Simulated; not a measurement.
# Ti4N3O: properties of a relaxed candidate

This session takes a relaxed cell of Ti4N3O and sets out to fit an equation of state.

Method: DFT PBE, scalar-relativistic, plane waves, PAW.

3 further runs of the same task are left out: 2 that didn't finish, 1 set aside as unsound or not needed.

### 1 Starting point

Symmetry: P4/mmm, No. 123, tetragonal system. The conventional cell has a = 3.011 Å, b = 3.011 Å, c = 8.520 Å, α = 90.00°, β = 90.00°, γ = 90.00°. Ti (site symmetry 4/mmm) is surrounded by 2 N at 2.12 Å and 4 O at 2.13 Å. Around Ti (site symmetry 4mm) lie 5 N at 2.05 to 2.13 Å and 1 O at 2.21 Å. Ti (site symmetry 4/mmm) has 6 N at 2.13 to 2.14 Å as nearest neighbours. N (site symmetry 4mm) has 6 Ti at 2.12 to 2.14 Å as nearest neighbours. N (site symmetry 4/mmm) is surrounded by 6 Ti at 2.05 to 2.13 Å. O (site symmetry 4/mmm) has 6 Ti at 2.13 to 2.21 Å as nearest neighbours.

Structure file:

```
CELL_PARAMETERS angstrom
3.01115 0.00000 0.00000
0.00000 3.01115 0.00000
0.00000 0.00000 8.51990
ATOMIC_POSITIONS crystal
Ti 0.00000 0.00000 0.00000
Ti 0.50000 0.50000 0.25994
Ti 0.00000 0.00000 0.50000
Ti 0.50000 0.50000 0.74006
N 0.00000 0.00000 0.24834
N 0.50000 0.50000 0.50000
N 0.00000 0.00000 0.75166
O 0.50000 0.50000 0.00000
```

The cell was relaxed beforehand at this level, from a generated guess; it is a trial structure. At a tolerance of 0.05 Å it has space group P4/mmm (No. 123); it has 9.66 Å³/atom, an uncorrected energy of -1.88 eV/atom over the elements and, on its mesh, gap none (metal).

### 2 Point at V/V0 = 0.97

input.yaml

```yaml
crystal:
  lattice:
    - [2.9807345422, 0.0, 0.0]
    - [0.0, 2.9807345422, 0.0]
    - [0.0, 0.0, 8.4338312429]
  atoms:
    - { symbol: Ti, position: [0.0, 0.0, 0.0] }
    - { symbol: Ti, position: [0.5, 0.5, 0.2599444896] }
    - { symbol: Ti, position: [0.0, 0.0, 0.5] }
    - { symbol: Ti, position: [0.5, 0.5, 0.7400555104] }
    - { symbol: "N", position: [0.0, 0.0, 0.2483437727] }
    - { symbol: "N", position: [0.5, 0.5, 0.5] }
    - { symbol: "N", position: [0.0, 0.0, 0.7516562273] }
    - { symbol: O, position: [0.5, 0.5, 0.0] }
basis:
  ecutwfc: 420
kpoints:
  mp_grid: { grid: [12, 12, 6] }
hamiltonian:
  xc: pbe
scf:
  occupations: { method: gaussian, width: 0.1 }
output:
  forces: true
  stress: true
  eigenvalues: true
relax:
  adjacent_minimum: "off"
  f_tol: 0.01
  max_steps: 30
  cell: { stress_tol: 0.1, fix: [volume] }
```

Started as:

```sh
dft run input.yaml --threads 1 --pin off --max-ram 2560MiB --backend cpu --events-out ev --progress --plain --runs-dir out
```

Standard output:

```text
Warning: RAYON_NUM_THREADS=1 ignored (pool sized by the plan → 1); use --threads N
Engine: dft, x86_64-unknown-linux-gnu
Pseudopotentials: kind: paw
Pseudopotential: Ti, paw, valence charge 12, recommended cutoff 420 eV (normal), Ti.paw
Pseudopotential: N, paw, valence charge 5, recommended cutoff 420 eV (normal), N.paw
Pseudopotential: O, paw, valence charge 6, recommended cutoff 420 eV (normal), O.paw
Functional definition: PBE
  parameter kappa = 0.804
  parameter beta = 0.06672455060314922
  exchange = pbe_x(kappa = kappa, mu = beta*pi^2/3)
  correlation = pbe_c(beta = beta)
Crystal: 8 atoms, lattice volume = 74.933 Å³
Basis set: ecut = 420 eV, 1401 PW (Γ), exchange–correlation on 40×40×120 points (8 copies of the dense FFT grid, shifted against one another)
Bands: 43, of which v1, the nominal top of the filled ones, is band 35 counted from 1 (34 counted from 0)
Symmetry: 16 space group operations
Space group: P4/mmm (ITA 123), of the structure as read, at distance tolerance 4.2e-5 Å
k-points: 112 of 864
Non-local potential: Ti, projectors of the file, l = 0: 3, l = 1: 2, l = 2: 3, l = 3: 1
Non-local potential: N, projectors of the file, l = 0: 2, l = 1: 2, l = 2: 1
Non-local potential: O, projectors of the file, l = 0: 2, l = 1: 2, l = 2: 1
PAW form: soft (Blöchl's): semilocal exchange-correlation on the pseudo side does not see the compensation charge
PAW one-centre angular grid: Ti, 590 points (default); XC on 64 Gauss nodes
PAW one-centre angular grid: N, 110 points (default); XC on 64 Gauss nodes
PAW one-centre angular grid: O, 110 points (default); XC on 64 Gauss nodes
Initial density: superposition of atomic densities (neutral atoms: chi_scale 0, normalization atom), corrected by the library's trained network
Initial wavefunctions: pseudopotential atomic-orbital guess
Functional: x = pbe(κ = 0.804, μ = 0.2195149727645171), c = pbe(β = 0.06672455060314922)
SCF iter   1: F=—  HF=-11730.636088 eV  |F-HF|=—  |Δ(HF+E_count)|=         —  Δρ=5.25e-3  dr2=6.09e-2  ethr=1.77e-3  ⟨swp⟩=4.3  Hψ=17811  notcnv=0
preconditioner: auto → Kerker (q_TF=auto, 2.691 Å⁻¹)  [metal: Δε(μ)=0.011 eV  Ē_g=9.018 eV  σ=0.100 eV  W_gap=0.06  n_scr=26 (ndim 8)  ℏωp=26.1 eV  f_vac=0.000  D(μ)=4.03/eV (n_scr^D=48)]
SCF iter   2: F=—  HF=-11730.633040 eV  |F-HF|=—  |Δ(HF+E_count)|=   3.05e-3  Δρ=2.51e-3  dr2=1.82e-2  ethr=8.83e-5  ⟨swp⟩=1.0  Hψ=5712  notcnv=0
SCF iter   3: F=—  HF=-11730.632362 eV  |F-HF|=—  |Δ(HF+E_count)|=   6.78e-4  Δρ=4.22e-4  dr2=6.97e-4  ethr=2.64e-5  ⟨swp⟩=1.2  Hψ=4615  notcnv=0
SCF iter   4: F=—  HF=-11730.632327 eV  |F-HF|=—  |Δ(HF+E_count)|=   3.51e-5  Δρ=1.54e-4  dr2=3.07e-5  ethr=1.01e-6  ⟨swp⟩=1.6  Hψ=4739  notcnv=0
SCF iter   5: F=—  HF=-11730.632294 eV  |F-HF|=—  |Δ(HF+E_count)|=   3.25e-5  Δρ=4.58e-5  dr2=2.62e-6  ethr=4.44e-8  ⟨swp⟩=2.4  Hψ=7482  notcnv=0
SCF iter   6: F=—  HF=-11730.632294 eV  |F-HF|=—  |Δ(HF+E_count)|=   3.41e-7  Δρ=1.72e-5  dr2=6.96e-7  ethr=3.80e-9  ⟨swp⟩=2.1  Hψ=6213  notcnv=0
SCF iter   7: F=-11730.632294 eV  HF=-11730.632294 eV  |F-HF|=3.69e-8  |Δ(HF+E_count)|=   7.61e-8  Δρ=5.07e-6  dr2=4.85e-8  ethr=1.45e-10  ⟨swp⟩=7.7  Hψ=18931  notcnv=0
SCF 1 converged in 7 iterations: F = -11730.632294 eV  dr2 = 4.85e-8
relax step   1: F+E_penalty+E_count = -11730.63229390 eV  Δ(F+E_penalty+E_count) = +0.000e0 eV  max|allowed force component| = 1.275e-1 eV/Å  Δτ_max = 0.0000 Å  P = +8.519 GPa  Ω = 74.933 Å³  fix = [volume]  reactions: volume +8.519 GPa  (7 SCF iters, dr2 threshold 1.00e-7 eV, accepted)
Initial density: handed on by an earlier stage of this run
Initial wavefunctions: those handed on with the density
iter 1 solved again at ethr=1.46e-5 eV; its pass at ethr=3.10e-3 eV (dr2=1.01e-2 eV) is discarded
SCF iter   1: F=—  HF=-11730.633571 eV  |F-HF|=—  |Δ(HF+E_count)|=         —  Δρ=1.58e-3  dr2=9.83e-3  ethr=1.46e-5  ⟨swp⟩=1.0  Hψ=18369  notcnv=0
preconditioner: auto → Kerker (q_TF=auto, 2.691 Å⁻¹)  [metal: Δε(μ)=0.012 eV  Ē_g=9.028 eV  σ=0.100 eV  W_gap=0.07  n_scr=26 (ndim 8)  ℏωp=26.1 eV  f_vac=0.000  D(μ)=4.04/eV (n_scr^D=48)]
SCF iter   2: F=—  HF=-11730.633273 eV  |F-HF|=—  |Δ(HF+E_count)|=   2.97e-4  Δρ=7.94e-4  dr2=3.43e-3  ethr=1.42e-5  ⟨swp⟩=1.0  Hψ=4816  notcnv=0
SCF iter   3: F=—  HF=-11730.633101 eV  |F-HF|=—  |Δ(HF+E_count)|=   1.73e-4  Δρ=1.44e-4  dr2=1.04e-4  ethr=4.97e-6  ⟨swp⟩=1.2  Hψ=4848  notcnv=0
SCF iter   4: F=—  HF=-11730.633044 eV  |F-HF|=—  |Δ(HF+E_count)|=   5.73e-5  Δρ=5.87e-5  dr2=4.15e-6  ethr=1.51e-7  ⟨swp⟩=2.1  Hψ=6243  notcnv=0
SCF iter   5: F=—  HF=-11730.633043 eV  |F-HF|=—  |Δ(HF+E_count)|=   8.93e-7  Δρ=2.03e-5  dr2=8.23e-7  ethr=6.01e-9  ⟨swp⟩=2.6  Hψ=8002  notcnv=0
SCF iter   6: F=-11730.633043 eV  HF=-11730.633043 eV  |F-HF|=1.93e-8  |Δ(HF+E_count)|=   7.54e-8  Δρ=6.10e-6  dr2=3.00e-8  ethr=1.16e-9  ⟨swp⟩=6.2  Hψ=17358  notcnv=0
SCF 2 converged in 6 iterations: F = -11730.633043 eV  dr2 = 3.00e-8
relax step   2: F+E_penalty+E_count = -11730.63304270 eV  Δ(F+E_penalty+E_count) = -7.488e-4 eV  max|allowed force component| = 8.037e-2 eV/Å  Δτ_max = 0.0037 Å  P = +8.454 GPa  Ω = 74.933 Å³  energy of the carried Pulay correction = +1.661e-16 eV  fix = [volume]  reactions: volume +8.454 GPa  (6 SCF iters, dr2 threshold 8.00e-7 eV, accepted)
iter 1 solved again at ethr=6.07e-5 eV; its pass at ethr=3.10e-3 eV (dr2=4.19e-2 eV) is discarded
SCF iter   1: F=—  HF=-11730.635607 eV  |F-HF|=—  |Δ(HF+E_count)|=         —  Δρ=3.24e-3  dr2=4.10e-2  ethr=6.07e-5  ⟨swp⟩=1.0  Hψ=18343  notcnv=0
preconditioner: auto → Kerker (q_TF=auto, 2.691 Å⁻¹)  [metal: Δε(μ)=0.003 eV  Ē_g=9.026 eV  σ=0.100 eV  W_gap=0.02  n_scr=26 (ndim 8)  ℏωp=26.1 eV  f_vac=0.000  D(μ)=4.08/eV (n_scr^D=48)]
SCF iter   2: F=—  HF=-11730.634380 eV  |F-HF|=—  |Δ(HF+E_count)|=   1.23e-3  Δρ=1.63e-3  dr2=1.42e-2  ethr=5.95e-5  ⟨swp⟩=1.0  Hψ=4816  notcnv=0
SCF iter   3: F=—  HF=-11730.633692 eV  |F-HF|=—  |Δ(HF+E_count)|=   6.88e-4  Δρ=2.92e-4  dr2=4.39e-4  ethr=2.06e-5  ⟨swp⟩=1.2  Hψ=4845  notcnv=0
SCF iter   4: F=—  HF=-11730.633646 eV  |F-HF|=—  |Δ(HF+E_count)|=   4.53e-5  Δρ=1.10e-4  dr2=1.79e-5  ethr=6.36e-7  ⟨swp⟩=1.8  Hψ=5142  notcnv=0
SCF iter   5: F=—  HF=-11730.633576 eV  |F-HF|=—  |Δ(HF+E_count)|=   7.01e-5  Δρ=4.93e-5  dr2=2.68e-6  ethr=2.60e-8  ⟨swp⟩=2.0  Hψ=8183  notcnv=0
SCF iter   6: F=-11730.633576 eV  HF=-11730.633576 eV  |F-HF|=8.53e-8  |Δ(HF+E_count)|=   2.78e-7  Δρ=1.34e-5  dr2=1.43e-7  ethr=5.85e-10  ⟨swp⟩=7.1  Hψ=19286  notcnv=0
SCF 3 converged in 6 iterations: F = -11730.633576 eV  dr2 = 1.43e-7
relax step   3: F+E_penalty+E_count = -11730.63357592 eV  Δ(F+E_penalty+E_count) = -5.332e-4 eV  max|allowed force component| = 2.005e-3 eV/Å  Δτ_max = 0.0064 Å  P = +8.344 GPa  Ω = 74.933 Å³  energy of the carried Pulay correction = +5.815e-16 eV  fix = [volume]  reactions: volume +8.344 GPa  (6 SCF iters, dr2 threshold 4.04e-7 eV, accepted)
Initial wavefunctions: pseudopotential atomic-orbital guess (no wavefunctions were taken with the density)
iter 1 solved again at ethr=4.48e-9 eV; its pass at ethr=3.10e-3 eV (dr2=3.09e-6 eV) is discarded
SCF iter   1: F=—  HF=-11730.633638 eV  |F-HF|=—  |Δ(HF+E_count)|=         —  Δρ=1.92e-5  dr2=2.94e-7  ethr=4.48e-9  ⟨swp⟩=4.4  Hψ=33299  notcnv=0
preconditioner: auto → Kerker (q_TF=auto, 2.691 Å⁻¹)  [metal: Δε(μ)=0.002 eV  Ē_g=9.029 eV  σ=0.100 eV  W_gap=0.01  n_scr=26 (ndim 8)  ℏωp=26.1 eV  f_vac=0.000  D(μ)=4.05/eV (n_scr^D=48)]
SCF iter   2: F=—  HF=-11730.633580 eV  |F-HF|=—  |Δ(HF+E_count)|=   5.76e-5  Δρ=1.12e-5  dr2=5.67e-8  ethr=4.26e-10  ⟨swp⟩=3.0  Hψ=9288  notcnv=0
SCF iter   3: F=—  HF=-11730.633580 eV  |F-HF|=—  |Δ(HF+E_count)|=   1.41e-8  Δρ=6.72e-6  dr2=2.80e-8  ethr=8.22e-11  ⟨swp⟩=1.5  Hψ=4876  notcnv=0
SCF iter   4: F=—  HF=-11730.633580 eV  |F-HF|=—  |Δ(HF+E_count)|=   7.27e-9  Δρ=3.07e-6  dr2=1.08e-8  ethr=4.06e-11  ⟨swp⟩=2.3  Hψ=5707  notcnv=0
SCF iter   5: F=—  HF=-11730.633580 eV  |F-HF|=—  |Δ(HF+E_count)|=   1.04e-9  Δρ=1.63e-6  dr2=3.15e-9  ethr=1.56e-11  ⟨swp⟩=2.2  Hψ=6976  notcnv=0
SCF iter   6: F=—  HF=-11730.633580 eV  |F-HF|=—  |Δ(HF+E_count)|=  4.73e-11  Δρ=1.19e-6  dr2=9.03e-10  ethr=4.56e-12  ⟨swp⟩=1.0  Hψ=4816  notcnv=0
SCF iter   7: F=-11730.633580 eV  HF=-11730.633580 eV  |F-HF|=9.09e-12  |Δ(HF+E_count)|=  2.47e-10  Δρ=2.37e-7  dr2=3.45e-11  ethr=1.00e-12  ⟨swp⟩=4.3  Hψ=15090  notcnv=0
SCF 4 converged in 7 iterations: F = -11730.633580 eV  dr2 = 3.45e-11
relax step   4: F+E_penalty+E_count = -11730.63357991 eV  Δ(F+E_penalty+E_count) = -3.983e-6 eV  max|allowed force component| = 2.126e-3 eV/Å  Δτ_max = 0.0000 Å  P = +8.343 GPa  Ω = 74.933 Å³  fix = [volume]  reactions: volume +8.343 GPa  stress off target by 1.64e-2 GPa on what of the cell is left free  SCF on the basis re-selected at this cell (its energy is not comparable with the rows above)  (7 SCF iters)
basis re-selected at this cell: Δ(F+E_penalty+E_count) = -3.983e-6 eV, ΔP = -0.001 GPa vs the last step (what re-selecting the basis moved, of the pressure what is left beyond the Pulay correction that the steps carried, after the strain that the cell walked since its last selection, with what the two solves' SCF thresholds leave and, on support functions, any second-order correction that the steps lacked; it is no measure of the basis error at this ecutwfc). This SCF's stress stands 1.64e-2 GPa from its target on what of the cell is left free (relax.cell.stress_tol is 1.00e-1 GPa) and its largest allowed force component is 2.13e-3 eV/Å (relax.f_tol is 1.00e-2 eV/Å): within both
SCF converged after 7 iterations
Free energy (F): -11730.633580 eV
Harris-Foulkes:  -11730.633580 eV  (|F-HF|=9.09e-12)
Internal energy: -11730.613326 eV  (E = F + TS)
E sigma→0 (E₀):  -11730.623453 eV
Entropy (-TS):   -0.020254 eV (-2.532 meV/atom)
Fermi energy:    17.739531 eV
--- Per-component energies (eV) ---
  E_band       = -342.983947
  E_kinetic    = 1678.382771
  E_local      = -3212.649962  (includes V_loc(G=0)·N_el)
  E_nonlocal   = 211.565342
  E_hartree    = 1289.953870
  E_xc         = -653.961038
  E_vxc        = -825.089679  (∫ρ·V_xc dr)
  E_paw        = -4729.671416  (= ΣΔE_a)
  E_vpaw       = -775.103227  (= ΣTr[D̂ρ^β])
  E_aug_tail   = 0.003077  (compensation charges beyond the density's cutoff)
  E_ewald      = -6314.235970
  E_smearing   = -0.020254  (= −TS)
  E_closure    = -0.000000  (closes the sum)
  Σ components = -11730.633580   (vs F -11730.633580, Δ=0.00e0)
--- Forces (eV/Å), atoms counted from 1 ---
  atom   1  Ti    -0.00000000     0.00000000     0.00000000
  atom   2  Ti     0.00000000     0.00000000    -0.00058690
  atom   3  Ti    -0.00000000     0.00000000     0.00000000
  atom   4  Ti     0.00000000     0.00000000     0.00058690
  atom   5  N      0.00000000     0.00000000    -0.00212591
  atom   6  N     -0.00000000     0.00000000     0.00000000
  atom   7  N      0.00000000     0.00000000     0.00212591
  atom   8  O     -0.00000000    -0.00000000     0.00000000
  max |Σ_I F_I| component: 3.00e-29 eV/Å
--- Stress (GPa, compression-positive) ---
        8.335125      -0.000000       0.000000
       -0.000000       8.335125       0.000000
        0.000000       0.000000       8.359679
  P = ⅓ Tr σ = 8.3433 GPa (83.433 kbar)
--- Band table (eV; the first three rows and the last of 112) ---
  k-point 0: bands = ["-40.3135", "-40.0637", "-40.0482", "-39.8765", "-16.7626", "-16.5191", "-16.5191", "-16.4711", "-16.4640", "-16.2370", "-16.2370", "-16.1944", "-16.1944", "-16.0591", "-16.0235", "-16.0235", "-4.0672", "0.7281", "1.5413", "1.6665", "9.9012", "11.3083", "11.7279", "11.7424", "11.7424", "14.2975", "14.2975", "14.3008", "14.3008", "14.4172", "14.7161", "15.1258", "15.1258", "15.4390", "15.6128", "16.9925", "16.9925", "17.0226", "18.2279", "18.2835", "18.6853", "18.8167", "19.3989"]
  k-point 1: bands = ["-40.3135", "-40.0656", "-40.0462", "-39.8766", "-16.7586", "-16.5263", "-16.5189", "-16.5189", "-16.4062", "-16.2404", "-16.2404", "-16.1906", "-16.1906", "-16.0658", "-16.0240", "-16.0240", "-4.0658", "0.7403", "1.4691", "1.7203", "9.8931", "11.3815", "11.7431", "11.7431", "11.8014", "14.2732", "14.2732", "14.3586", "14.3586", "14.3969", "14.4514", "15.0396", "15.0396", "15.2072", "15.8596", "16.9714", "17.1297", "17.1297", "18.2444", "18.5415", "18.6013", "18.8992", "19.0309"]
  k-point 2: bands = ["-40.3134", "-40.0686", "-40.0431", "-39.8768", "-16.7492", "-16.5712", "-16.5185", "-16.5185", "-16.3557", "-16.2461", "-16.2461", "-16.1843", "-16.1843", "-16.0810", "-16.0251", "-16.0251", "-4.0630", "0.7673", "1.3734", "1.7766", "9.8898", "11.3915", "11.7450", "11.7450", "12.2081", "13.6836", "14.2620", "14.2620", "14.4704", "14.4704", "14.5526", "14.8474", "14.8474", "14.9409", "16.1566", "16.8355", "17.4549", "17.4549", "18.2921", "18.4852", "18.6029", "18.6029", "19.0043"]
  k-point 111: bands = ["-40.2349", "-39.9779", "-39.9778", "-39.8273", "-16.8282", "-16.8282", "-16.5889", "-16.5889", "-16.5549", "-16.4511", "-16.4511", "-16.3816", "-16.3795", "-16.2652", "-16.2652", "-16.1585", "-3.6867", "1.9686", "2.0598", "2.0760", "10.2026", "10.2026", "10.8693", "11.8020", "11.8020", "12.6034", "12.6034", "12.6601", "12.6601", "12.9576", "13.0340", "13.1960", "15.6924", "15.6924", "16.7952", "16.7952", "19.5608", "19.5608", "19.6124", "19.7842", "19.9500", "20.0358", "20.0358"]
--- Relaxed structure (3 steps of the walk, 3 accepted, 1 SCFs on fresh bases) ---
  F+E_penalty+E_count = -11730.63357991 eV   max|allowed force component| = 2.126e-3 eV/Å   (the final SCF, on the basis selected at the relaxed cell)
  cell:  # Å, volume = 74.9327 Å³
    - [2.981302523300187, -2.127616303372076e-36, 0.0]
    - [-2.127616303372076e-36, 2.981302523300187, 0.0]
    - [0.0, 0.0, 8.430618016195059]
  atoms:
    - { symbol: Ti, position: [6.309823752126209e-37, -1.9935099416873743e-36, -1.6069241565009932e-21] }
    - { symbol: Ti, position: [0.5000000000000001, 0.5000000000000001, 0.25874440281159106] }
    - { symbol: Ti, position: [-3.4704030636694147e-36, -2.0092845010676896e-36, 0.5] }
    - { symbol: Ti, position: [0.5000000000000001, 0.5000000000000001, 0.741255597188409] }
    - { symbol: N, position: [-1.5774559380315525e-36, -5.323913790856489e-38, 0.24844891955872675] }
    - { symbol: N, position: [0.5000000000000001, 0.5000000000000001, 0.5] }
    - { symbol: N, position: [-1.5774559380315525e-36, 9.859099612697202e-39, 0.7515510804412733] }
    - { symbol: O, position: [0.5000000000000001, 0.5000000000000001, -1.6069241565009932e-21] }
```

Run time: 1.8 min. Hardware: 1 thread of Intel Xeon at 2.70GHz, shared host; peak memory 0.58 GiB.

Step by step:

```csv
step,energy from step 1 (eV/cell),largest force component (eV/Å),pressure (GPa),volume (Å³)
1,0.0000,0.1275,8.52,74.93
2,-0.0007,0.0804,8.45,74.93
3,-0.0013,0.0020,8.34,74.93
4,-0.0013,0.0021,8.34,74.93
```

Step 1 is the start. Step 4 repeats the geometry before it on a plane-wave basis chosen anew for that cell, so its energy need not be comparable with the rows above.

|  | before | after | change |
| --- | --- | --- | --- |
| a (Å) | 2.981 | 2.981 | 0.0 % |
| b (Å) | 2.981 | 2.981 | 0.0 % |
| c (Å) | 8.434 | 8.431 | 0.0 % |
| volume (Å³/atom) | 9.37 | 9.37 | 0.0 % |
| shortest distance (Å) | 2.025 | 2.034 | +0.5 % |
| space group (0.01 Å) | P4/mmm | P4/mmm | same |

The run keeps the 16 symmetry operations of the start, so it could not have lowered the symmetry.

### 3 Changing settings: ecutwfc 200 eV

input.yaml

```yaml
crystal:
  lattice:
    - [2.9813025233, 0.0, 0.0]
    - [0.0, 2.9813025233, 0.0]
    - [0.0, 0.0, 8.4306180162]
  atoms:
    - { symbol: Ti, position: [0.0, 0.0, 0.0] }
    - { symbol: Ti, position: [0.5, 0.5, 0.2587444028] }
    - { symbol: Ti, position: [0.0, 0.0, 0.5] }
    - { symbol: Ti, position: [0.5, 0.5, 0.7412555972] }
    - { symbol: "N", position: [0.0, 0.0, 0.2484489196] }
    - { symbol: "N", position: [0.5, 0.5, 0.5] }
    - { symbol: "N", position: [0.0, 0.0, 0.7515510804] }
    - { symbol: O, position: [0.5, 0.5, 0.0] }
basis:
  ecutwfc: "200 eV"
kpoints:
  mp_grid: { grid: [12, 12, 6] }
hamiltonian:
  xc: pbe
scf:
  occupations: { method: gaussian, width: 0.1 }
output:
  forces: true
  eigenvalues: true
  stress: true
```

Started as:

```sh
dft run input.yaml --threads 1 --pin off --max-ram 2560MiB --backend cpu --events-out ev --progress --plain --runs-dir out
```

Standard output, shortened:

```text
Warning: basis.ecutwfc = 200 eV is below the records' recommended 420 eV, and the density's cutoff is lower with it unless basis.ecutrho_ratio is high enough to keep the records' density cutoff: compare with a run at a higher cutoff
Warning: RAYON_NUM_THREADS=1 ignored (pool sized by the plan → 1); use --threads N
[...]
[... 3 set-up lines as earlier in the session ...]
[...]
  atom   2  Ti     0.00000000     0.00000000    -0.88544459
  atom   3  Ti    -0.00000000     0.00000000     0.00000000
  atom   4  Ti     0.00000000     0.00000000     0.88544459
  atom   5  N      0.00000000     0.00000000     0.19729296
  atom   6  N      0.00000000    -0.00000000     0.00000000
  atom   7  N      0.00000000     0.00000000    -0.19729296
  atom   8  O      0.00000000    -0.00000000     0.00000000
[...]
--- Stress (GPa, compression-positive) ---
        0.791380       0.000000       0.000000
        0.000000       0.791380       0.000000
        0.000000       0.000000       2.627132
  P = ⅓ Tr σ = 1.4033 GPa (14.033 kbar)
--- Band table (eV; the first three rows and the last of 112) ---
[...]
```

It took 7.7 s on 1 thread of Intel Xeon at 2.70GHz, shared host; peak memory 0.41 GiB.

```tsv
run	ending	energy change	pressure (GPa)	gap (eV)	force (eV/Å)	cycles	time
step 2	converged	0	8.3	0.00	0.00	-	1.8 min
variant	converged	+4.36 eV/atom	1.4	0.00	0.89	8	7.7 s
```

Changing the cutoff moves the energy by +4.36 eV/atom, and the pressure goes from 8.3 to 1.4 GPa and the largest force goes from 0.00 to 0.89 eV/Å. The lower cutoff gives the higher energy: the smaller basis describes the state less well. The log warns that the cutoff is under what these potentials recommend, so the shift is basis error. The variant is not converged in its settings.

### 4 Point at V/V0 = 1.03

Changes to input.yaml since step 2:

```diff
@@ -2,5 +2,5 @@
   lattice:
-    - [2.9807345422, 0.0, 0.0]
-    - [0.0, 2.9807345422, 0.0]
-    - [0.0, 0.0, 8.4338312429]
+    - [3.0409676298, 0.0, 0.0]
+    - [0.0, 3.0409676298, 0.0]
+    - [0.0, 0.0, 8.6042575888]
   atoms:
```

Started as:

```sh
dft run input.yaml --threads 1 --pin off --max-ram 2560MiB --backend cpu --events-out ev --progress --plain --runs-dir out
```

Standard output, shortened:

```text
[...]
relax step   4: F+E_penalty+E_count = -11730.63964199 eV  Δ(F+E_penalty+E_count) = -9.733e-6 eV  max|allowed force component| = 6.379e-3 eV/Å  Δτ_max = 0.0000 Å  P = -7.071 GPa  Ω = 79.568 Å³  fix = [volume]  reactions: volume -7.071 GPa  stress off target by 2.10e-2 GPa on what of the [...]
SCF converged after 6 iterations
Free energy (F): -11730.639642 eV
[...]
E sigma→0 (E₀):  -11730.628978 eV
[...]
    - { symbol: Ti, position: [0.5, 0.5, 0.2613337018340162] }
    - { symbol: Ti, position: [1.202217657520031e-34, 7.905003407055924e-36, 0.5] }
    - { symbol: Ti, position: [0.5, 0.5, 0.7386662981659836] }
    - { symbol: N, position: [-1.8318734056742312e-35, 3.865527338413655e-39, 0.2482309555521922] }
    - { symbol: N, position: [0.5, 0.5, 0.5] }
    - { symbol: N, position: [-1.8318734056742312e-35, 3.865527338413655e-39, 0.7517690444478079] }
    - { symbol: O, position: [0.5, 0.5, 0.0] }
```

It took 91 s on 1 thread of Intel Xeon at 2.70GHz, shared host; peak memory 0.6 GiB.

[end of part 1 of 3]
